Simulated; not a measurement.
# SiGeN+ (triplet): inputs that go wrong

4 inputs are run for SiGeN+ (triplet) as typed; the log has to tell whether the result can be used and what must change.

Program: an electronic-structure code, Gaussian basis. Level of theory: the settings change from run to run. These are calculated values, not measurements.

41 further runs of the same task are left out: 10 for a known fault of the program, 16 that didn't finish, 15 set aside as unsound or not needed. Runs told in other sessions of the task aren't counted.

**1. What is computed**

The geometry is a PBE0/def2-TZVP stationary point (not a proven minimum) of the parent state, kept for this charge and spin. No spin-orbit coupling is included. The filled d shell of Ge may be among the frozen orbitals whatever the setting's name suggests.

3 atoms, charge 1, spin multiplicity 3.

Atoms are counted from 1 here; the program's logs count them from 0.

Bond lengths: Ge1–N2 1.719 Å, N2–Si3 1.644 Å. Angles: Ge1–N2–Si3 180.0°.

**2. Attempt 1**

Contents of in.yaml:

```yaml
crystal:
  periodic: [false, false, false]
  atoms:
    - {symbol: Ge, position_ang: [0.000000, 0.000000, 0.275100]}
    - {symbol: N, position_ang: [0.000000, 0.000000, -0.024900]}
    - {symbol: Si, position_ang: [0.000000, 0.000000, -1.668900]}
basis:
  gaussian: {orbitals: STO-3G}
total_charge: 1
magnetization: {spin_polarized: true, initial_magnetization: 2}
correlation: {method: ccsdt, electrons: outside_noble_gas}
scf: {omitted_lower_state_checks: [cluster_reference]}
output: {forces: true}
```

The run is started by

```bash
> dft run in.yaml --threads 1 --pin off --events-out ev --progress --plain --max-ram 2393MiB
```

What it wrote, shortened:

```text
Functional definition: HF
  name "HF"
  cite "Fock, Z. Phys. 61, 126 (1930) doi:10.1007/BF01340294"
  parent pbe
[...]
515 factors; integrals over basis functions are off by at most 3.8e-8 eV
[...]
mean field -62933.70688917 eV, -2312.7710701785 hartree, gradient 3.2e-6 eV, S^2 2.007110; 4 other end points of the search recorded, 0 dependent functions left out
20 core orbitals not correlated: weight in the atoms' cores, before any rotation towards them, 0.141 or more for the frozen orbitals, at most 0.012 for the correlated occupied ones
reference -62933.70688917 eV, -2312.7710701785 hartree; 7, 5 occupied and 5, 7 virtual orbitals, 515 factors
second order -0.60326384 eV of doubles, -0.00000000 eV of singles
cycle   1  -0.74287585 eV  change   -1.4e-1 eV  update   3.6e-2
[...]
cycle  16  -0.84195720 eV  change   -6.7e-8 eV  update   7.7e-7
[...]
Total energy: -62934.54884638 eV, -2312.8020115350 hartree
Atom 0 at     0.000000     0.000000     0.275100 Å, force    -0.000000    -0.000000 14773.214205 eV/Å
Atom 1 at     0.000000     0.000000    -0.024900 Å, force     0.000000     0.000000 -14755.265707 eV/Å
Atom 2 at     0.000000     0.000000    -1.668900 Å, force     0.000000     0.000000   -17.948498 eV/Å
Dipole moment:    -0.000000    -0.000000     0.861946 e Å
Checks for a lower state left out: cluster_reference
```

Run time: 4.7 s. Hardware: 1 thread of Arm Neoverse V1, shared host.

**Diagnosis.** The run converged, which proves nothing about the input. One atom lies on top of another. The shortest distance is 0.30 Å, against 1.64 Å in the geometry of step 1. Its energy belongs to another geometry. Cure: restore its position.

**3. Attempt 2**

Contents of in.yaml:

```yaml
crystal:
  periodic: [false, false, false]
  atoms:
    - {symbol: Ge, position_ang: [0.000000, 0.000000, 1.693800]}
    - {symbol: N, position_ang: [0.000000, 0.000000, -0.024900]}
    - {symbol: Si, position_ang: [0.000000, 0.000000, -1.668900]}
basis:
  gaussian: {orbitals: 6-31G}
total_charge: 1
magnetization: {spin_polarized: true, initial_magnetization: 2}
correlation: {method: mp2, electrons: outside_noble_gas}
multiplicity: 3
output: {forces: true}
```

Same command.

What it wrote:

```text
Error: YAML parse error: error: line 12 column 1: unknown field `multiplicity`, expected one of crystal, accuracy, basis, kpoints, hamiltonian, magnetization, projection, total_charge, correlation, batch, efield, external_charges, scf, relax, neb, saddle, md, ramp, phonons, dielectric, real_time, elastic, magnetic_configurations, gw, evaluate, workflow, output, checkpoint, execution
  --> <input>:12:1
   |
10 | magnetization: {spin_polarized: true, initial_magnetization: 2}
11 | correlation: {method: mp2, electrons: outside_noble_gas}
12 | multiplicity: 3
   | ^ unknown field `multiplicity`, expected one of crystal, accuracy, basis, kpoints, hamiltonian, magnetization, projection, total_charge, correlation, batch, efield, external_charges, scf, relax, neb, saddle, md, ramp, phonons, dielectric, real_time, elastic, magnetic_configurations, gw, evaluate, workflow, output, checkpoint, execution
13 | output: {forces: true}
   |
```

Wall time 0.03 s (1 thread of Arm Neoverse V1, shared host).

**Diagnosis.** The run was refused. The input holds a key that the program doesn't read here. To mend it, remove it or spell it as the reference does.

**4. Attempt 3**

Contents of in.yaml:

```yaml
crystal:
  periodic: [false, false, false]
  atoms:
    - {symbol: Ge, position_ang: [0.000000, 0.000000, 1.693800]}
    - {symbol: N, position_ang: [0.000000, 0.000000, -0.024900]}
    - {symbol: Si, position_ang: [0.000000, 0.000000, -1.668900]}
basis:
  gaussian: {orbitals: 6-31G, fitting: {mean_field: def2-universal-jkfit}, point_charges: [{charge: -1.00, position_ang: [3.704, -0.802, -0.230]}]}
total_charge: 1
magnetization: {spin_polarized: false, initial_magnetization: 2}
correlation: {method: afqmc, electrons: valence, diis_vectors: 4}
```

Launched as before.

What it wrote:

```text
Error: YAML parse error: error: line 11 column 23: unknown variant `afqmc`, expected one of mp2, rpa, ccsd, ccsd_t, bccd, bccd_t, ccsdt, ccsdt_q, ccsdt_q_b, ccsdtq, fci, sc_nevpt2, fic_nevpt4_sd, fic_mrcisd_q, fic_mrcisd_q_relaxed
  --> <input>:11:23
   |
 9 | total_charge: 1
10 | magnetization: {spin_polarized: false, initial_magnetization: 2}
11 | correlation: {method: afqmc, electrons: valence, diis_vectors: 4}
   |                       ^ unknown variant `afqmc`, expected one of mp2, rpa, ccsd, ccsd_t, bccd, bccd_t, ccsdt, ccsdt_q, ccsdt_q_b, ccsdtq, fci, sc_nevpt2, fic_nevpt4_sd, fic_mrcisd_q, fic_mrcisd_q_relaxed
```

It took 0.03 s on 1 thread of Arm Neoverse V1, shared host.

What is wrong: The run was refused. The method's name isn't one that the program knows. Cure: name one from the list in the message.

**5. Attempt 4**

Contents of in.yaml:

```yaml
crystal:
  periodic: [false, false, false]
  atoms:
    - {symbol: Ge, position_ang: [0.000000, 0.000000, 1.693800]}
    - {symbol: N, position_ang: [0.000000, 0.000000, -0.024900]}
    - {symbol: Si, position_ang: [0.000000, 0.000000, -1.668900]}
basis:
  gaussian: {orbitals: cc-pVDZ}
total_charge: 1
magnetization: {spin_polarized: false, initial_magnetization: 2}
correlation: {active_space: {window: {electrons: 4, orbitals: 4}, states: [{multiplicity: 3, irrep: 12, weights: [1]}]}}
```

The command is unchanged.

What it wrote:

```text
Functional definition: HF
  name "HF"
  cite "Fock, Z. Phys. 61, 126 (1930) doi:10.1007/BF01340294"
  parent pbe
  exchange = exact_x
  correlation = 0
1126 factors; integrals over basis functions are off by at most 1.7e-7 eV
mean field evaluation 1: about -65796.0089 eV, gradient 6.2e1 eV
mean field evaluation 2: about -65796.0150 eV, gradient 6.2e1 eV
mean field evaluation 4: about -65805.8086 eV, gradient 6.3e0 eV
mean field evaluation 8: about -65805.9313 eV, gradient 8.0e-1 eV
mean field evaluation 16: about -65806.9850 eV, gradient 1.9e-4 eV
mean field evaluation 32: about -65806.5265 eV, gradient 1.5e-1 eV
mean field evaluation 64: about -65806.4900 eV, gradient 2.7e0 eV
mean field evaluation 96: about -65806.6396 eV, gradient 2.7e0 eV
mean field evaluation 128: about -65806.5272 eV, gradient 2.6e-3 eV
mean field evaluation 160: about -65806.1506 eV, gradient 1.6e0 eV
mean field -65806.98495013 eV, -2418.3620913408 hartree, gradient 2.8e-6 eV, S^2 2.000000; 11 other end points of the search recorded, 0 dependent functions left out
reference -65806.98495013 eV, -2418.3620913408 hartree; 27, 25 occupied and 32, 34 virtual orbitals, 1126 factors
Error: the irrep 12 is not accepted for these orbitals, which take A1, B1, B2, A2, or 1 to 4
```

Run time: 11 s. Hardware: 1 thread of Arm Neoverse V1, shared host.

What is wrong: The run stopped with an error. The symmetry label isn't among those of the (sub)group in which the program labels its orbitals. To mend it, name an irrep that the log lists.

**6. Summary**

```tsv
attempt	level	ended	cause	time
1	CCSDT on UHF/STO-3G	converged	one atom lies on top of another	4.7 s
2	MP2 on UHF/6-31G	refused	the input holds a key that the program doesn't read here	0.03 s
3	'afqmc'/6-31G	refused	the method's name isn't one that the program knows	0.03 s
4	CASSCF(4,4)/cc-pVDZ	stopped by an error	the symmetry label isn't among those of the (sub)group in which the program labels its orbitals	11 s
```

1 converged, 2 refused, 1 stopped by an error. The input that converges on a wrong geometry or spin is the dangerous one: no error points at it, so geometry and ⟨S²⟩ have to be checked.
